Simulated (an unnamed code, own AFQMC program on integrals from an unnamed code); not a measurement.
# WNH₃+ (sextet): AFQMC on the coupled-cluster ladder, def2-TZVP

Aim: compute WNH₃+ (sextet) with auxiliary-field quantum Monte Carlo on the same integrals as coupled cluster, and set the energies side by side.

The runs use the unnamed code, Gaussian basis, and an in-house AFQMC program on its integrals; all values are calculated; def2-TZVP, frozen cores.

Plan: PBE (unrestricted); r2SCAN (unrestricted); PBE0 (unrestricted); CCSD(T) on UHF; B3LYP (unrestricted); wB97M-V (unrestricted); B2PLYP (unrestricted); CCSDT(Q) on UHF; CCSD(T) on UHF; CCSD(T) on UHF; Phaseless AFQMC, CISD trial on UHF.

## (1) The geometry

The geometry is a PBE0/def2-TZVP stationary point (not a proven minimum) of the parent state, kept for this charge and spin. No spin-orbit coupling is included. Elements past krypton take def2 core potentials.

5 atoms, charge 1, spin multiplicity 6.

Atoms are counted from 1 here; the program's logs count them from 0.

Bond lengths: W1–N2 2.128 Å, N2–H3 1.022 Å, N2–H4 1.022 Å, N2–H5 1.022 Å. Angles: W1–N2–H3 112.2°, W1–N2–H4 112.2°, W1–N2–H5 112.2°, H3–N2–H4 106.6°, H3–N2–H5 106.6°, H4–N2–H5 106.6°.

## (2) PBE (unrestricted)

in.yaml

```yaml
crystal:
  periodic: [false, false, false]
  atoms:
    - {symbol: W, position_ang: [-0.186218, 0.001426, 0.001216]}
    - {symbol: N, position_ang: [1.941638, -0.014871, -0.012678]}
    - {symbol: H, position_ang: [2.320420, -0.964371, -0.009752]}
    - {symbol: H, position_ang: [2.336630, 0.460119, 0.801815]}
    - {symbol: H, position_ang: [2.325853, 0.450768, -0.837658]}
basis:
  gaussian: {orbitals: def2-TZVP}
total_charge: 1
magnetization: {spin_polarized: true, initial_magnetization: 5}
hamiltonian: {xc: {name: PBE}}
output: {orbitals: {seedname: orbitals}}
```

The run is started by

```sh
$ dft run in.yaml --threads 1 --pin off --events-out ev --progress --plain --max-ram 5632MiB --backend cpu
```

The log of the run:

```text
Functional definition: PBE
  name "PBE"
  cite "Perdew, Burke & Ernzerhof, Phys. Rev. Lett. 77, 3865 (1996) doi:10.1103/PhysRevLett.77.3865"
  parent pbe
  parameter kappa = 0.804
  parameter beta = 0.06672455060314922
  exchange = pbe_x(kappa = kappa, mu = beta*pi^2/3)
  correlation = pbe_c(beta = beta)
611 factors; their error is unknown
mean field evaluation 1: about -3335.9338 eV, gradient 7.1e1 eV
mean field evaluation 2: about -3270.9464 eV, gradient 1.2e2 eV
mean field evaluation 4: about -3354.3586 eV, gradient 1.1e1 eV
mean field evaluation 8: about -3355.0353 eV, gradient 1.2e-1 eV
mean field evaluation 16: about -3355.0204 eV, gradient 2.9e-4 eV
mean field -3355.02042274 eV, -123.2947264212 hartree, gradient 1.6e-5 eV, S^2 8.756158; 0 other end points of the search recorded, 0 dependent functions left out
reference -3355.02046873 eV, -123.2947281114 hartree; 14, 9 occupied and 75, 80 virtual orbitals, 611 factors
Total energy: -3355.02046873 eV, -123.2947281114 hartree
```

Run time: 1.9 s. Hardware: 1 thread of AMD EPYC 7R13 (Zen 3), shared host; peak memory 1.7 GiB.

From the report: ⟨S²⟩ of the determinant 8.756 (pure sextet: 8.75).

## (3) r2SCAN (unrestricted)

in.yaml, as its differences from that of step 2:

```diff
@@ -12,3 +12,2 @@
 magnetization: {spin_polarized: true, initial_magnetization: 5}
-hamiltonian: {xc: {name: PBE}}
-output: {orbitals: {seedname: orbitals}}
+hamiltonian: {xc: {name: r2SCAN}}
```

The command is unchanged.

The log of the run:

```text
Functional definition: r2SCAN
  name "r2SCAN"
  cite "Furness, Kaplan, Ning, Perdew & Sun, J. Phys. Chem. Lett. 11, 8208 (2020) doi:10.1021/acs.jpclett.0c02405"
  cite "Furness, Kaplan, Ning, Perdew & Sun, J. Phys. Chem. Lett. 11, 9248 (2020) doi:10.1021/acs.jpclett.0c03077"
  parent r2scan
  parameter k0 = 0.174
  parameter k1 = 0.065
  parameter a1 = 4.9479
  exchange = r2scan_x(k0 = k0, k1 = k1, a1 = a1)
  correlation = r2scan_c
611 factors; their error is unknown
mean field evaluation 1: about -3340.5146 eV, gradient 6.5e1 eV
mean field evaluation 2: about -3302.2296 eV, gradient 1.0e2 eV
mean field evaluation 4: about -3356.2109 eV, gradient 6.9e0 eV
mean field evaluation 8: about -3356.4467 eV, gradient 2.2e-1 eV
mean field evaluation 16: about -3356.4468 eV, gradient 5.0e-5 eV
mean field -3356.44684694 eV, -123.3471465437 hartree, gradient 5.0e-5 eV, S^2 8.759305; 0 other end points of the search recorded, 0 dependent functions left out
reference -3356.44686392 eV, -123.3471471676 hartree; 14, 9 occupied and 75, 80 virtual orbitals, 611 factors
Total energy: -3356.44686392 eV, -123.3471471676 hartree
```

Wall time 3.4 s (1 thread of AMD EPYC 7R13 (Zen 3), shared host); peak memory 1.7 GiB.

From the report: ⟨S²⟩ of the determinant 8.759 (pure sextet: 8.75).

## (4) PBE0 (unrestricted)

in.yaml, as its differences from that of step 3:

```diff
@@ -12,2 +12,3 @@
 magnetization: {spin_polarized: true, initial_magnetization: 5}
-hamiltonian: {xc: {name: r2SCAN}}
+hamiltonian: {xc: {name: PBE0}}
+output: {orbitals: {seedname: orbitals}}
```

Same command.

The log of the run:

```text
Functional definition: PBE0
  name "PBE0"
  cite "Adamo & Barone, J. Chem. Phys. 110, 6158 (1999) doi:10.1063/1.478522"
  cite "Perdew, Burke & Ernzerhof, Phys. Rev. Lett. 77, 3865 (1996) doi:10.1103/PhysRevLett.77.3865"
  parent pbe
  parameter a = 0.25
  parameter kappa = 0.804
  parameter beta = 0.06672455060314922
  exchange = (1 - a)*pbe_x(kappa = kappa, mu = beta*pi^2/3) + a*exact_x
  correlation = pbe_c(beta = beta)
687 factors; their error is unknown
mean field evaluation 1: about -3341.7511 eV, gradient 5.9e1 eV
mean field evaluation 2: about -3323.8813 eV, gradient 8.1e1 eV
mean field evaluation 4: about -3354.1456 eV, gradient 3.7e0 eV
mean field evaluation 8: about -3354.2143 eV, gradient 6.3e-2 eV
mean field evaluation 16: about -3354.2184 eV, gradient 2.9e-4 eV
mean field -3354.21841580 eV, -123.2652532097 hartree, gradient 3.9e-5 eV, S^2 8.756567; 0 other end points of the search recorded, 0 dependent functions left out
reference -3354.21844995 eV, -123.2652544648 hartree; 14, 9 occupied and 75, 80 virtual orbitals, 687 factors
Total energy: -3354.21844995 eV, -123.2652544648 hartree
```

Wall time 2.1 s (1 thread of AMD EPYC 7R13 (Zen 3), shared host); peak memory 1.7 GiB.

From the report: ⟨S²⟩ of the determinant 8.757 (pure sextet: 8.75).

## (5) CCSD(T) on UHF

in.yaml, as its differences from that of step 4:

```diff
@@ -12,3 +12,2 @@
 magnetization: {spin_polarized: true, initial_magnetization: 5}
-hamiltonian: {xc: {name: PBE0}}
-output: {orbitals: {seedname: orbitals}}
+correlation: {method: ccsd_t, electrons: outside_noble_gas, hamiltonian_folder: ham}
```

The run is started by

```sh
$ dft run in.yaml --threads 1 --pin off --events-out ev --progress --plain --max-ram 16896MiB --backend cuda --devices 0, --max-vram 18GiB
```

The log of the run, cut to the lines that bear on the results:

```text
Functional definition: HF
  name "HF"
  cite "Fock, Z. Phys. 61, 126 (1930) doi:10.1007/BF01340294"
  parent pbe
[...]
719 factors; integrals over basis functions are off by at most 1.1e-3 eV
[...]
mean field -3330.82086535 eV, -122.4054090902 hartree, gradient 1.6e-6 eV, S^2 8.760905; 4 other end points of the search recorded, 0 dependent functions left out
determinant -3330.82086535 eV, -122.4054090902 hartree, with singles and doubles -3339.06222993 eV, -122.7082736521 hartree
determinant -3329.11943466 eV, -122.3428826654 hartree, with singles and doubles -3337.16729520 eV, -122.6386360855 hartree
determinant -3328.79407116 eV, -122.3309257773 hartree, with singles and doubles -3336.87433174 eV, -122.6278698767 hartree
determinant -3328.25478246 eV, -122.3111072833 hartree, with singles and doubles -3336.40586949 eV, -122.6106542067 hartree
5 core orbitals not correlated: weight in the atoms' cores, before any rotation towards them, 0.996 or more for the frozen orbitals, at most 0.002 for the correlated occupied ones
reference -3330.82086535 eV, -122.4054090902 hartree; 9, 4 occupied and 75, 80 virtual orbitals, 719 factors
second order -7.65704106 eV of doubles, -0.00000000 eV of singles
cycle   1  -8.19099476 eV  change   -3.7e-1 eV  update   1.6e-2
[...]
cycle  10  -8.20670819 eV  change   -1.3e-7 eV  update   7.9e-6
perturbative correction -0.23769317 eV, -0.0087350630 hartree
Total energy: -3339.26526671 eV, -122.7157351164 hartree
```

Wall time 7.5 s (1 × NVIDIA H100 80GB HBM3 with 1 thread of AMD EPYC 7R13 (Zen 3), shared host); peak host memory 1.7 GiB.

From the report: ⟨S²⟩ of the determinant 8.761 (pure sextet: 8.75); correlation -8.4444 eV; T1 0.012; largest double amplitude 0.04.

This run also writes the integrals to the folder ham.

## (6) B3LYP (unrestricted)

in.yaml, as its differences from that of step 5:

```diff
@@ -12,2 +12,2 @@
 magnetization: {spin_polarized: true, initial_magnetization: 5}
-correlation: {method: ccsd_t, electrons: outside_noble_gas, hamiltonian_folder: ham}
+hamiltonian: {xc: {name: B3LYP}}
```

The run is started by

```sh
$ dft run in.yaml --threads 1 --pin off --events-out ev --progress --plain --max-ram 5632MiB --backend cpu
```

The log of the run, cut to the lines that bear on the results:

```text
Functional definition: B3LYP
  name "B3LYP"
  cite "Stephens, Devlin, Chabalowski & Frisch, J. Phys. Chem. 98, 11623 (1994) doi:10.1021/j100096a001"
  cite "Becke, Phys. Rev. A 38, 3098 (1988) doi:10.1103/PhysRevA.38.3098"
  cite "Lee, Yang & Parr, Phys. Rev. B 37, 785 (1988) doi:10.1103/PhysRevB.37.785"
  cite "Vosko, Wilk & Nusair, Can. J. Phys. 58, 1200 (1980) doi:10.1139/p80-159"
[...]
680 factors; their error is unknown
[...]
mean field -3356.57451451 eV, -123.3518382402 hartree, gradient 4.0e-5 eV, S^2 8.753692; 0 other end points of the search recorded, 0 dependent functions left out
reference -3356.57472332 eV, -123.3518459139 hartree; 14, 9 occupied and 75, 80 virtual orbitals, 680 factors
Total energy: -3356.57472332 eV, -123.3518459139 hartree
```

It took 2.2 s on 1 thread of AMD EPYC 7R13 (Zen 3), shared host; peak memory 1.7 GiB.

From the report: ⟨S²⟩ of the determinant 8.754 (pure sextet: 8.75).

## (7) wB97M-V (unrestricted)

in.yaml, as its differences from that of step 6:

```diff
@@ -12,2 +12,3 @@
 magnetization: {spin_polarized: true, initial_magnetization: 5}
-hamiltonian: {xc: {name: B3LYP}}
+hamiltonian: {xc: {name: wB97M-V}}
+output: {orbitals: {seedname: orbitals}}
```

The command is unchanged.

The log of the run, cut to the lines that bear on the results:

```text
Functional definition: wB97M-V
  name "wB97M-V"
  cite "Mardirossian & Head-Gordon, J. Chem. Phys. 144, 214110 (2016) doi:10.1063/1.4952647"
  cite "Becke, J. Chem. Phys. 107, 8554 (1997) doi:10.1063/1.475007"
  cite "Vydrov & Van Voorhis, J. Chem. Phys. 133, 244103 (2010) doi:10.1063/1.3521275"
  # Of w^i u^j: cxij and so on, Table III.
[...]
  gx(w, u) = 1 - cx + cx01*u + cx10*w
  gss(w, u) = css00 + css04*u^4 + css10*w + css20*w^2 + css43*w^4*u^3
  gos(w, u) = cos00 + cos10*w + (cos20 + cos21*u)*w^2 + (cos60 + cos61*u)*w^6
[...]
      + integral(e_c_pw_mod_opposite_spin*gos(b97_w_opposite, b97_u_opposite)) + vv10(b, c)
655 factors; their error is unknown
169 factors; integrals over basis functions are off by at most 2.1e-5 eV
[...]
mean field -3352.76265288 eV, -123.2117549093 hartree, gradient 7.9e-5 eV, S^2 8.755574; 0 other end points of the search recorded, 0 dependent functions left out
reference -3352.76269585 eV, -123.2117564884 hartree; 14, 9 occupied and 75, 80 virtual orbitals, 655 factors
Total energy: -3352.76269585 eV, -123.2117564884 hartree
```

It took 9 s on 1 thread of AMD EPYC 7R13 (Zen 3), shared host; peak memory 1.7 GiB.

From the report: ⟨S²⟩ of the determinant 8.756 (pure sextet: 8.75).

## (8) B2PLYP (unrestricted)

in.yaml, as its differences from that of step 7:

```diff
@@ -12,3 +12,3 @@
 magnetization: {spin_polarized: true, initial_magnetization: 5}
-hamiltonian: {xc: {name: wB97M-V}}
-output: {orbitals: {seedname: orbitals}}
+hamiltonian: {xc: {name: B2PLYP}}
+correlation: {electrons: outside_noble_gas}
```

Same command.

The log of the run, cut to the lines that bear on the results:

```text
Functional definition: B2PLYP
  name "B2PLYP"
  cite "Grimme, J. Chem. Phys. 124, 034108 (2006) doi:10.1063/1.2148954"
  cite "Becke, Phys. Rev. A 38, 3098 (1988) doi:10.1103/PhysRevA.38.3098"
  cite "Lee, Yang & Parr, Phys. Rev. B 37, 785 (1988) doi:10.1103/PhysRevB.37.785"
[...]
719 factors; integrals over basis functions are off by at most 1.1e-3 eV
[...]
mean field -3346.69606568 eV, -122.9888119418 hartree, gradient 6.2e-6 eV, S^2 8.755221; 0 other end points of the search recorded, 0 dependent functions left out
5 core orbitals not correlated: weight in the atoms' cores, before any rotation towards them, 0.998 or more for the frozen orbitals, at most 0.001 for the correlated occupied ones
reference -3346.69619578 eV, -122.9888167229 hartree; 9, 4 occupied and 75, 80 virtual orbitals, 719 factors
second order -9.27009701 eV of doubles, -0.00000000 eV of singles
Total energy: -3349.19912197 eV, -123.0807975638 hartree
```

Run time: 3.7 s. Hardware: 1 thread of AMD EPYC 7R13 (Zen 3), shared host; peak memory 1.7 GiB.

From the report: ⟨S²⟩ of the determinant 8.755 (pure sextet: 8.75).

(Part 1 of 2 ends here.)
